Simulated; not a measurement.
# AlN: B on a Al site, part 2 of 3

Aim: put B on a Al site into a supercell of AlN, relax it, and see where its spin, its levels and any extra charge sit.

DFT PBE, scalar-relativistic, plane waves, PAW.

## 4. The neutral defect

Contents of input.yaml:

```yaml
crystal:
  lattice:
    - [0.0, 6.551981, 6.551981]
    - [6.551981, 0.0, 6.551981]
    - [6.551981, 6.551981, 0.0]
  atoms:
    - { symbol: B, position: [0.0005557419, -0.0002668509, 0.0001590121], spin: 0.2 }
    - { symbol: Al, position: [0.0012776214, 0.0004760423, 0.3280716673] }
    - { symbol: Al, position: [0.0012493561, 0.0004548982, 0.6708207033] }
    - { symbol: Al, position: [0.0012813732, 0.3276363533, 0.0009074829] }
    - { symbol: Al, position: [0.0004374159, 0.3330688688, 0.3335739475] }
    - { symbol: Al, position: [0.0012943176, 0.3276076985, 0.6707836444] }
    - { symbol: Al, position: [0.0012797921, 0.6703130432, 0.0009088116] }
    - { symbol: Al, position: [0.0012860761, 0.6703293243, 0.3280470813] }
    - { symbol: Al, position: [0.0010258714, 0.6662114631, 0.6666599666] }
    - { symbol: Al, position: [0.3284327117, 0.0005024419, 0.0009221218] }
    - { symbol: Al, position: [0.3338816965, -0.0003841089, 0.3336093245] }
    - { symbol: Al, position: [0.3284050442, 0.0004812801, 0.6707978638] }
    - { symbol: Al, position: [0.3338940654, 0.3331096368, 0.0001139602] }
    - { symbol: Al, position: [0.3339301544, 0.3330819876, 0.3335495751] }
    - { symbol: Al, position: [0.3339570164, 0.3331446521, 0.6667781293] }
    - { symbol: Al, position: [0.3284335007, 0.670326302, 0.0009304216] }
    - { symbol: Al, position: [0.3339595935, 0.6663186748, 0.3335940016] }
    - { symbol: Al, position: [0.3339533154, 0.6662813259, 0.666772576] }
    - { symbol: Al, position: [0.6711243235, 0.0004571381, 0.0009305187] }
    - { symbol: Al, position: [0.671132349, 0.0004665242, 0.3280727221] }
    - { symbol: Al, position: [0.66704203, 0.000226116, 0.6666504927] }
    - { symbol: Al, position: [0.6711289192, 0.3276226956, 0.0009178087] }
    - { symbol: Al, position: [0.6671421051, 0.3331413228, 0.3335742494] }
    - { symbol: Al, position: [0.6670897156, 0.3331372705, 0.6667567807] }
    - { symbol: Al, position: [0.6670214394, 0.6662166504, 0.0006482235] }
    - { symbol: Al, position: [0.6671066519, 0.6663035553, 0.3336016609] }
    - { symbol: Al, position: [0.6670155071, 0.6662505781, 0.666631812] }
    - { symbol: "N", position: [0.2505409514, 0.2497094769, 0.2502179583] }
    - { symbol: "N", position: [0.2506399038, 0.2498638471, 0.5835879996] }
    - { symbol: "N", position: [0.2506791877, 0.2498762995, 0.9165577273] }
    - { symbol: "N", position: [0.2506697038, 0.5831072548, 0.2503103504] }
    - { symbol: "N", position: [0.2507738088, 0.5829730756, 0.5834208187] }
    - { symbol: "N", position: [0.2506577236, 0.5830870774, 0.9165491659] }
    - { symbol: "N", position: [0.2506748361, 0.9161160132, 0.2503062231] }
    - { symbol: "N", position: [0.2506245962, 0.9160704772, 0.5836048251] }
    - { symbol: "N", position: [0.2232268071, 0.9255352822, 0.9259584339], spin: 0.2 }
    - { symbol: "N", position: [0.5839311645, 0.2498653005, 0.2502713342] }
    - { symbol: "N", position: [0.5837877726, 0.2499763648, 0.5834205287] }
    - { symbol: "N", position: [0.583889459, 0.2498485477, 0.9165392287] }
    - { symbol: "N", position: [0.5837870826, 0.582988433, 0.2503952085] }
    - { symbol: "N", position: [0.5837837593, 0.5829503422, 0.5834199654] }
    - { symbol: "N", position: [0.5833371229, 0.5824846101, 0.9173599072] }
    - { symbol: "N", position: [0.5838840955, 0.9160915099, 0.2503070225] }
    - { symbol: "N", position: [0.5832965011, 0.9169544056, 0.5829400541] }
    - { symbol: "N", position: [0.5833156279, 0.9169511499, 0.9173784923] }
    - { symbol: "N", position: [0.9169269031, 0.2498547368, 0.2503011899] }
    - { symbol: "N", position: [0.9168824897, 0.249830364, 0.5835943623] }
    - { symbol: "N", position: [0.9262893504, 0.2224584152, 0.9259043415], spin: 0.2 }
    - { symbol: "N", position: [0.9168953966, 0.5830812863, 0.2503089304] }
    - { symbol: "N", position: [0.9177466884, 0.5824728866, 0.5829613137] }
    - { symbol: "N", position: [0.9177353289, 0.5824973268, 0.9173557109] }
    - { symbol: "N", position: [0.9263244128, 0.9255206695, 0.2227845474], spin: 0.2 }
    - { symbol: "N", position: [0.9177522084, 0.9169421395, 0.5829497753] }
    - { symbol: "N", position: [0.9262309952, 0.9255232532, 0.9259775881], spin: 0.2 }
magnetization:
  spin_polarized: true
basis:
  ecutwfc: 420
  fft_grid_basis: typed
kpoints:
  mp_grid: { grid: [2, 2, 2] }
hamiltonian:
  xc: pbe
  pseudopotentials: { kind: paw }
scf:
  occupations: { method: gaussian, width: 0.05 }
output:
  forces: true
  stress: false
  eigenvalues: true
  bader: true
  write_density: true
  volumetric_format: npy
  populations: true
```

Started as:

```sh
> dft run input.yaml --threads 4 --pin off --max-ram 10240MiB --backend cpu --events-out ev --progress --plain --runs-dir out
```

What it wrote:

```text
Warning: RAYON_NUM_THREADS=4 ignored (pool sized by the plan → 4); use --threads N
[... 10 set-up lines as earlier in the session ...]
Crystal: 54 atoms, lattice volume = 562.533 Å³
Basis set: ecut = 420 eV, 10969 PW (Γ), exchange–correlation on 128×128×128 points (8 copies of the dense FFT grid, shifted against one another)
Bands: 163, of which v1, the nominal top of the filled ones, is band 108 counted from 1 (107 counted from 0)
[... 2 set-up lines as earlier in the session ...]
Magnetic group: BNS 1.1 (UNI 1), of the structure as read, at distance tolerance 8.3e-5 Å
k-points: 8
[... 7 set-up lines as earlier in the session ...]
Initial density: superposition of atomic densities (chi_scale 0.1, normalization cell, long waves kept (reshape's long-wave potential 0.13 eV rms))
Starting moments: Σ|m| = 1 μB on 5 of 54 sites
[... 2 set-up lines as earlier in the session ...]
SCF iter   1: F=—  HF=-24607.388003 eV  |F-HF|=—  |Δ(HF+E_count)|=         —  Δρ=6.96e-2 (↑6.79e-2 ↓6.96e-2)  dr2=1.30e2  dr2_m=8.21e-2  M=0.000 μB ∫|m|=0.189 μB  β_m=0.30  ethr=3.10e-3  ⟨swp⟩=5.9  Hψ=10929  notcnv=0  defer=334
preconditioner: auto → Resta (q_TF=auto, 2.326 Å⁻¹)  ε∞=3.6  [insulator: Δε(μ)=4.618 eV  Ē_g=14.315 eV  σ=0.050 eV  W_gap=1.00  n_scr=112 (ndim 8)  ℏωp=23.0 eV  f_vac=0.000  D(μ)=0.00/eV (n_scr^D=0)  ε∞_Penn≈3.6]
spin=Collinear: Resta preconditioning applied to the charge; magnetization (m = ρ↑ − ρ↓) channel mixes plain (no charge-response kernel on spin).
SCF iter   2: F=—  HF=-24577.638031 eV  |F-HF|=—  |Δ(HF+E_count)|=    2.97e1  Δρ=3.30e-2 (↑3.20e-2 ↓3.30e-2)  dr2=2.98e1  dr2_m=4.34e-2  M=0.000 μB ∫|m|=0.151 μB  β_m=0.30  ethr=3.10e-3  ⟨swp⟩=3.0  Hψ=4913  notcnv=0  defer=760
SCF iter   3: F=—  HF=-24570.136970 eV  |F-HF|=—  |Δ(HF+E_count)|=    7.50e0  Δρ=1.72e-2 (↑1.72e-2 ↓1.70e-2)  dr2=3.28e0  dr2_m=2.35e-2  M=0.000 μB ∫|m|=0.121 μB  β_m=0.30  ethr=3.10e-3  ⟨swp⟩=3.0  Hψ=3861  notcnv=0  defer=760
[... 5 lines left out ...]
spin-set hold released at iteration 7 (site moments contracting): the magnetisation degrees of freedom join the quasi-Newton model from the next iteration; the mixer history was flushed
[... 4 lines left out ...]
SCF iter  12: F=—  HF=-24569.746402 eV  |F-HF|=—  |Δ(HF+E_count)|=   7.84e-8  Δρ=1.05e-6 (↑8.63e-7 ↓1.05e-6)  dr2=1.33e-8  dr2_m=1.77e-9  M=0.000 μB ∫|m|=0.000 μB  β_m=0.78  ethr=4.21e-11  ⟨swp⟩=3.0  Hψ=6128  notcnv=0
SCF iter  13: F=—  HF=-24569.746402 eV  |F-HF|=—  |Δ(HF+E_count)|=  6.40e-10  Δρ=4.76e-7 (↑4.76e-7 ↓4.29e-7)  dr2=2.52e-9  dr2_m=4.43e-10  M=0.000 μB ∫|m|=0.000 μB  β_m=0.77  ethr=6.17e-12  ⟨swp⟩=3.0  Hψ=5417  notcnv=0
SCF iter  14: F=-24569.746402 eV  HF=-24569.746402 eV  |F-HF|=3.27e-11  |Δ(HF+E_count)|=  3.24e-10  Δρ=1.67e-7 (↑1.67e-7 ↓1.29e-7)  dr2=1.54e-10  dr2_m=8.39e-11  M=0.000 μB ∫|m|=0.000 μB  ethr=1.17e-12  ⟨swp⟩=2.3  Hψ=4405  notcnv=0
SCF 1 converged in 14 iterations: F = -24569.746402 eV  dr2 = 1.54e-10
WARN: the starting moments were not kept: the SCF closed with an absolute magnetisation of 1.4e-5 μB, where they sum to 1 μB in size (5 sites). That is at most 0.1 of that sum. Measured as dr2_m measures the in/out step, that magnetisation stands 1.8e-11 eV from none, at or under the dr2_threshold of 1.0e-7 eV: it is no larger than a step whose dr2_m would equal this threshold. The system may hold no moment; this SCF shows only that its start led to no more than that. To try another start: raise the starting moments (crystal.atoms[].spin, magnetization.per_species, magnetization.initial_magnetization, or on a non-collinear deck that types none of these the spinor_matrix: blocks that start its atoms; where the total moment is fixed, keep their sum and leave initial_magnetization as it is; typed ones take the place of any that the run laid by itself, positive ones on a crystal's lanthanoids without a Hubbard term where scf.initial_density.shell_occupations: [] is typed) or, if the notice of its spin-set hold's release reads "site moments contracting" or "site moments show no strong build", lengthen the hold (scf.mixing.spin_hold: { on: { confirm: 4 } }). Each may lead to a state that holds a moment. A second SCF, from the converged charge density, with the starting moments and any scf.initial_density.shell_occupations laid on it anew, would have followed, and was not run: the deck does not ask for one (magnetization.retry_lost_moments is false, the default). To let it run, set magnetization.retry_lost_moments: true and run the deck again, where that key's refused combinations let it; where memory then withholds it, that run's warning says so.
SCF converged after 14 iterations
Magnetization: 0.0000 μB (108.0000 up, 108.0000 down)
Absolute magnetization: 0.0000 μB (∫|ρ↑−ρ↓|, with the PAW one-centre terms)
Spin contamination: 0.0000 ħ² per cell (⟨S²⟩ above its minimum at these occupations)
Per-site moments (μB) at R_I (Å): [(-2.024672771598272e-6, 0.6947697983297201), (-1.2641945202474497e-8, 0.7784827636478315), (-1.2108145876302778e-8, 0.7784705492780148), (-1.220945272648307e-8, 0.7785290896863061), (-2.902374443392051e-9, 0.7801921478266745), (-1.175183140266079e-8, 0.7783790791179722), (-1.242376028570327e-8, 0.7784781729872569), (-1.2527416980206811e-8, 0.7784787961055705), (1.1733310073872163e-8, 0.7794133899195604), (-1.1731051724064248e-8, 0.7784686238038696), (-2.4361458282247616e-9, 0.7801863119876686), (-1.164539596322045e-8, 0.7784939462379707), (-2.600201854531138e-9, 0.7801300299015503), (-2.261375405240598e-9, 0.7802033936950068), (1.2549565340898965e-8, 0.7795121983223768), (-1.190047031993217e-8, 0.778486009693312), (1.266290998302003e-8, 0.7795289475596627), (1.2679140951675095e-8, 0.7795028350426128), (-1.151246623506899e-8, 0.778475424558046), (-1.181880288566664e-8, 0.7785149781541784), (1.256217605131174e-8, 0.77942060337896), (-1.1294097335448967e-8, 0.7784031547769459), (1.2946639580912754e-8, 0.779528431120181), (1.2966791721436719e-8, 0.7795211133029705), (1.2177886273732509e-8, 0.7794104234464987), (1.3122023268972638e-8, 0.7795382851072269), (1.3110615098571216e-8, 0.7794005895026948), (2.7977710999033808e-8, 0.7804912978270487), (-1.3040862731667534e-8, 0.7783790791179722), (-1.2837792511238669e-8, 0.7784686238038696), (-1.2714593582764664e-8, 0.778486009693312), (-7.297686873535612e-8, 0.7794133899195604), (-1.3243169109359144e-8, 0.7784781729872569), (-1.2900299723971202e-8, 0.7784999979120363), (-1.3769071089940273e-8, 0.7784705492780148), (1.0423145566416406e-6, 0.6949119003499947), (-1.4310722818251445e-8, 0.7784031547769459), (-7.316466251548145e-8, 0.77942060337896), (-1.3712707501756613e-8, 0.7785222948304868), (-7.353130271147502e-8, 0.7794104234464987), (-7.34275842841204e-8, 0.7794005895026948), (8.261026217950491e-8, 0.7823997215725731), (-1.3822080632858247e-8, 0.778475424558046), (8.343563841943439e-8, 0.7823970595062868), (8.27221349623832e-8, 0.7824725994760893), (-1.3312448512294836e-8, 0.7784827636478315), (-1.3464985975890323e-8, 0.7784710824807176), (1.0409036575419364e-6, 0.6950810431036847), (-1.4416197304200595e-8, 0.7784787961055705), (8.33553633002495e-8, 0.7824364082890654), (8.278676695813237e-8, 0.78237183231453), (1.053419425260626e-6, 0.6947697983297201), (8.302839083882646e-8, 0.782416923088319), (1.0491643694777444e-6, 0.6950523823318965)]
Free energy (F): -24569.746402 eV
Harris-Foulkes:  -24569.746402 eV  (|F-HF|=3.27e-11)
Internal energy: -24569.746402 eV  (E = F + TS)
E sigma→0 (E₀):  -24569.746402 eV
Fermi energy:    8.563771 eV
--- Per-component energies (eV) ---
  E_band       = 392.065279
  E_kinetic    = 4307.202199
  E_local      = -6074.061653  (includes V_loc(G=0)·N_el)
  E_nonlocal   = 1496.302265
  E_hartree    = 2100.848889
  E_xc         = -2734.380068
  E_vxc        = -2914.259152  (∫ρ·V_xc dr)
  E_paw        = -15678.452079  (= ΣΔE_a)
  E_vpaw       = -624.818511  (= ΣTr[D̂ρ^β])
  E_aug_tail   = 0.002621  (compensation charges beyond the density's cutoff)
  E_ewald      = -7987.208577
  E_smearing   = -0.000000  (= −TS)
  E_closure    = -0.000000  (closes the sum)
  Σ components = -24569.746402   (vs F -24569.746402, Δ=0.00e0)
--- Forces (eV/Å), atoms counted from 1 ---
  atom   1  B      0.00361952    -0.00252480    -0.00215994
  atom   2  Al     0.00581753     0.00902871     0.00479912
  atom   3  Al    -0.00784039    -0.00984949     0.00345941
  atom   4  Al     0.00716598     0.00401785     0.00806212
  atom   5  Al    -0.00436005     0.00598335     0.00570587
  atom   6  Al    -0.00071681    -0.01222562     0.00699220
  atom   7  Al    -0.00531167     0.00085999    -0.01009504
  atom   8  Al    -0.00125562     0.01011433    -0.00879910
  atom   9  Al     0.00009010    -0.00163736     0.00020927
  atom  10  Al     0.00400714     0.01117777     0.00910467
  atom  11  Al     0.00192667    -0.00893669     0.00615142
  atom  12  Al    -0.00799024    -0.00225453     0.00942912
  atom  13  Al     0.00131540     0.00643943    -0.00872018
  atom  14  Al    -0.00168339    -0.00617923    -0.00681891
  atom  15  Al    -0.00046252    -0.00124608     0.00452350
  atom  16  Al    -0.00806885     0.00805791    -0.00070180
  atom  17  Al     0.00012903     0.00365877     0.00049040
  atom  18  Al    -0.00539043    -0.00223811    -0.00020843
  atom  19  Al     0.00585481    -0.01100059    -0.00839894
  atom  20  Al     0.00615965    -0.00521877    -0.00544503
  atom  21  Al     0.00157500     0.00140421    -0.00205914
  atom  22  Al     0.00432081    -0.00999331    -0.00092256
  atom  23  Al     0.00701326    -0.00107886     0.00015098
  atom  24  Al     0.00037115    -0.00002315     0.00154273
  atom  25  Al     0.00123820    -0.00022513     0.00255493
  atom  26  Al    -0.00273302    -0.00219764    -0.00455752
  atom  27  Al    -0.00101524     0.00638968    -0.00123344
  atom  28  N      0.00127614    -0.00090115     0.00082590
  atom  29  N     -0.00033991     0.00619717    -0.00384670
  atom  30  N     -0.00509833    -0.00786983    -0.00959146
  atom  31  N      0.00348083    -0.00801428     0.00458016
  atom  32  N      0.00088684     0.00174826     0.00148041
  atom  33  N      0.01135643    -0.00562535     0.00752150
  atom  34  N     -0.00541647    -0.00764038    -0.00867756
  atom  35  N      0.00717214     0.00724553    -0.00368874
  atom  36  N      0.00125216    -0.00852493    -0.01131958
  atom  37  N     -0.00561230     0.00853790     0.00226736
  atom  38  N     -0.00275405    -0.00272525    -0.00063938
  atom  39  N     -0.00360258     0.00920841     0.00591937
  atom  40  N     -0.00020805     0.00244464    -0.00133351
  atom  41  N      0.00255666    -0.00229384     0.00067884
  atom  42  N      0.00395277    -0.00395408     0.00033606
  atom  43  N     -0.00369270     0.00884687     0.00735643
  atom  44  N      0.00023768     0.00184534     0.00093198
  atom  45  N     -0.00390840    -0.00065746    -0.00147783
  atom  46  N     -0.00792060    -0.00755199    -0.00699726
  atom  47  N      0.00286858     0.00474203    -0.00372565
  atom  48  N     -0.00638853     0.01286008    -0.00867581
  atom  49  N      0.00447036    -0.00619993     0.00879456
  atom  50  N      0.00226179    -0.00504920     0.00457081
  atom  51  N      0.00406061     0.00247802     0.00250250
  atom  52  N     -0.00122026    -0.00109391     0.00277853
  atom  53  N     -0.00152678    -0.00075181    -0.00295754
  atom  54  N     -0.00191736     0.01237973     0.00932506
  max |Σ_I F_I| component: 1.68e-5 eV/Å
--- Band table (eV; the first three rows and the last of 16) ---
[... 4 lines left out ...]
--- Löwdin populations: 54 sites ---
  site symbol       q [e]    m [muB]
     0      B      2.6781    -0.0000
     1     Al      1.9333    -0.0000
     2     Al      1.9332    -0.0000
     3     Al      1.9332    -0.0000
     4     Al      1.9208    -0.0000
     5     Al      1.9331    -0.0000
     6     Al      1.9333    -0.0000
     7     Al      1.9333    -0.0000
     8     Al      1.9396     0.0000
     9     Al      1.9332    -0.0000
    10     Al      1.9208    -0.0000
    11     Al      1.9332    -0.0000
    12     Al      1.9208    -0.0000
    13     Al      1.9208    -0.0000
    14     Al      1.9249     0.0000
    15     Al      1.9333    -0.0000
    16     Al      1.9249     0.0000
    17     Al      1.9249     0.0000
    18     Al      1.9331    -0.0000
    19     Al      1.9333    -0.0000
    20     Al      1.9396     0.0000
    21     Al      1.9331    -0.0000
    22     Al      1.9249     0.0000
    23     Al      1.9248     0.0000
    24     Al      1.9396     0.0000
    25     Al      1.9249     0.0000
    26     Al      1.9396     0.0000
    27      N      6.0160     0.0000
    28      N      6.0173    -0.0000
    29      N      6.0173    -0.0000
    30      N      6.0173    -0.0000
    31      N      6.0170    -0.0000
    32      N      6.0173    -0.0000
    33      N      6.0172    -0.0000
    34      N      6.0173    -0.0000
    35      N      5.8142     0.0000
    36      N      6.0173    -0.0000
    37      N      6.0170    -0.0000
    38      N      6.0173    -0.0000
    39      N      6.0169    -0.0000
    40      N      6.0170    -0.0000
    41      N      5.9989     0.0000
    42      N      6.0173    -0.0000
    43      N      5.9989     0.0000
    44      N      5.9989     0.0000
    45      N      6.0173    -0.0000
    46      N      6.0173    -0.0000
    47      N      5.8143     0.0000
    48      N      6.0172    -0.0000
    49      N      5.9989     0.0000
    50      N      5.9989     0.0000
    51      N      5.8140     0.0000
    52      N      5.9989     0.0000
    53      N      5.8143     0.0000
  spilling = 0.007367 (of n_electrons = 216.000000)
--- Bader charges: 54 sites ---
  site symbol  charge [e]  shift [e]    m [muB]
     0      B      2.0373     0.0002     0.0000
     1     Al      2.4177     0.0012     0.0000
     2     Al      2.4177     0.0012     0.0000
     3     Al      2.4178     0.0012     0.0000
     4     Al      2.4294     0.0012     0.0000
     5     Al      2.4179     0.0012     0.0000
     6     Al      2.4176     0.0012     0.0000
     7     Al      2.4177     0.0012     0.0000
     8     Al      2.4250     0.0012     0.0000
     9     Al      2.4178     0.0012     0.0000
    10     Al      2.4294     0.0012     0.0000
    11     Al      2.4177     0.0012     0.0000
    12     Al      2.4294     0.0012     0.0000
    13     Al      2.4293     0.0012     0.0000
    14     Al      2.4290     0.0012     0.0000
    15     Al      2.4176     0.0012     0.0000
    16     Al      2.4290     0.0012     0.0000
    17     Al      2.4290     0.0012     0.0000
    18     Al      2.4178     0.0012     0.0000
    19     Al      2.4177     0.0012     0.0000
    20     Al      2.4250     0.0012     0.0000
    21     Al      2.4178     0.0012     0.0000
    22     Al      2.4289     0.0012     0.0000
    23     Al      2.4290     0.0012     0.0000
    24     Al      2.4250     0.0012     0.0000
    25     Al      2.4290     0.0012     0.0000
    26     Al      2.4250     0.0012     0.0000
    27      N     -2.4281     0.0012     0.0000
    28      N     -2.4282     0.0013     0.0000
    29      N     -2.4282     0.0013     0.0000
    30      N     -2.4282     0.0013     0.0000
    31      N     -2.4284     0.0013     0.0000
    32      N     -2.4282     0.0013     0.0000
    33      N     -2.4281     0.0013     0.0000
    34      N     -2.4282     0.0013     0.0000
    35      N     -2.3096     0.0008     0.0000
    36      N     -2.4281     0.0013     0.0000
    37      N     -2.4284     0.0013     0.0000
    38      N     -2.4281     0.0013     0.0000
    39      N     -2.4284     0.0013     0.0000
    40      N     -2.4285     0.0013     0.0000
    41      N     -2.4206     0.0011     0.0000
    42      N     -2.4282     0.0013     0.0000
    43      N     -2.4206     0.0011     0.0000
    44      N     -2.4205     0.0011     0.0000
    45      N     -2.4282     0.0013     0.0000
    46      N     -2.4281     0.0013     0.0000
    47      N     -2.3095     0.0008     0.0000
    48      N     -2.4282     0.0013     0.0000
    49      N     -2.4205     0.0011     0.0000
    50      N     -2.4206     0.0011     0.0000
    51      N     -2.3097     0.0008     0.0000
    52      N     -2.4206     0.0011     0.0000
    53      N     -2.3095     0.0008     0.0000
  estimated error of the sums over rays = 5.1e-4 e
```

Wall time 6.9 min (4 threads of Arm Neoverse N1, shared host); peak memory 2.7 GiB.

Density of the defect cell less that of the perfect one in a lattice plane of the grid's cell (edges 9.27 and 9.27 Å, at 0.000 of the third edge), which holds B and Al.

Values in 10⁻³ e/Å³, 12 rows by 12 columns:
```
313.96 304.14 515.84 -44.76 -39.35   5.26 -13.09  -1.25   9.51 -40.85 -42.61 533.64
 88.99   9.96  83.36 -51.21 -89.86  -6.65  -7.64  -5.33  -0.91  -5.84 -97.22 -40.30
 -5.64   2.47   1.42  -5.93 -39.07  -5.54   0.61  -1.53  -0.60   1.46  -6.17 -39.98
 -1.07  -4.82   5.29  -1.79  -0.91   6.94  -3.86   0.78  -0.05  -2.36  -3.33   8.95
  8.06  -2.99 -12.45  -2.84   1.35   3.51 -12.76   1.28   1.21  -2.91  -9.54  -1.50
 -4.67  -5.23  -9.91 -13.18  -3.76  -5.17 -10.98  -8.59  -1.44   0.97  -7.60  -9.11
  6.23  -4.58  -3.26  -2.89  -1.81  -2.28  -5.47   4.63   8.60  -5.44  -6.89   6.48
 -1  -2.51  -5.68   0.41  -0.04  -3.10  -5.75   0.96  -0.97 -40.53 -91.85 -39.98
 -2.82  -6.26 -12.62  -4.49   0.84  -3.86 -16.04  -2.89  -1.53  -7.37 -57.56 -48.76
 90.25   2.47   0.66  -8.48  -3.31  -2.95  -9.74  -8.80   7.31   1.73  83.44 521.38
316.65  12.51   2.08  -4.85  -0.93  -4.56  -5.54  -1.84  -3.33   2.41   9.43 303.28
130.74 314.45  87.40  -2.73  -0.97   4.61  -7.10   7.54  -1.09  -6.94  86.55 311.12
```
Columns run along the first of these edges and rows up along the second, over one cell in 12 and 12 even steps from the bottom left corner. Atoms in the plane (fractional): B at (0.00, 0.00), Al at (0.00, 0.33), Al at (0.00, 0.67), Al at (0.33, 0.00), Al at (0.33, 0.33), Al at (0.33, 0.67), Al at (0.67, 0.00), Al at (0.67, 0.33), Al at (0.67, 0.67).

[end of part 2 of 3]
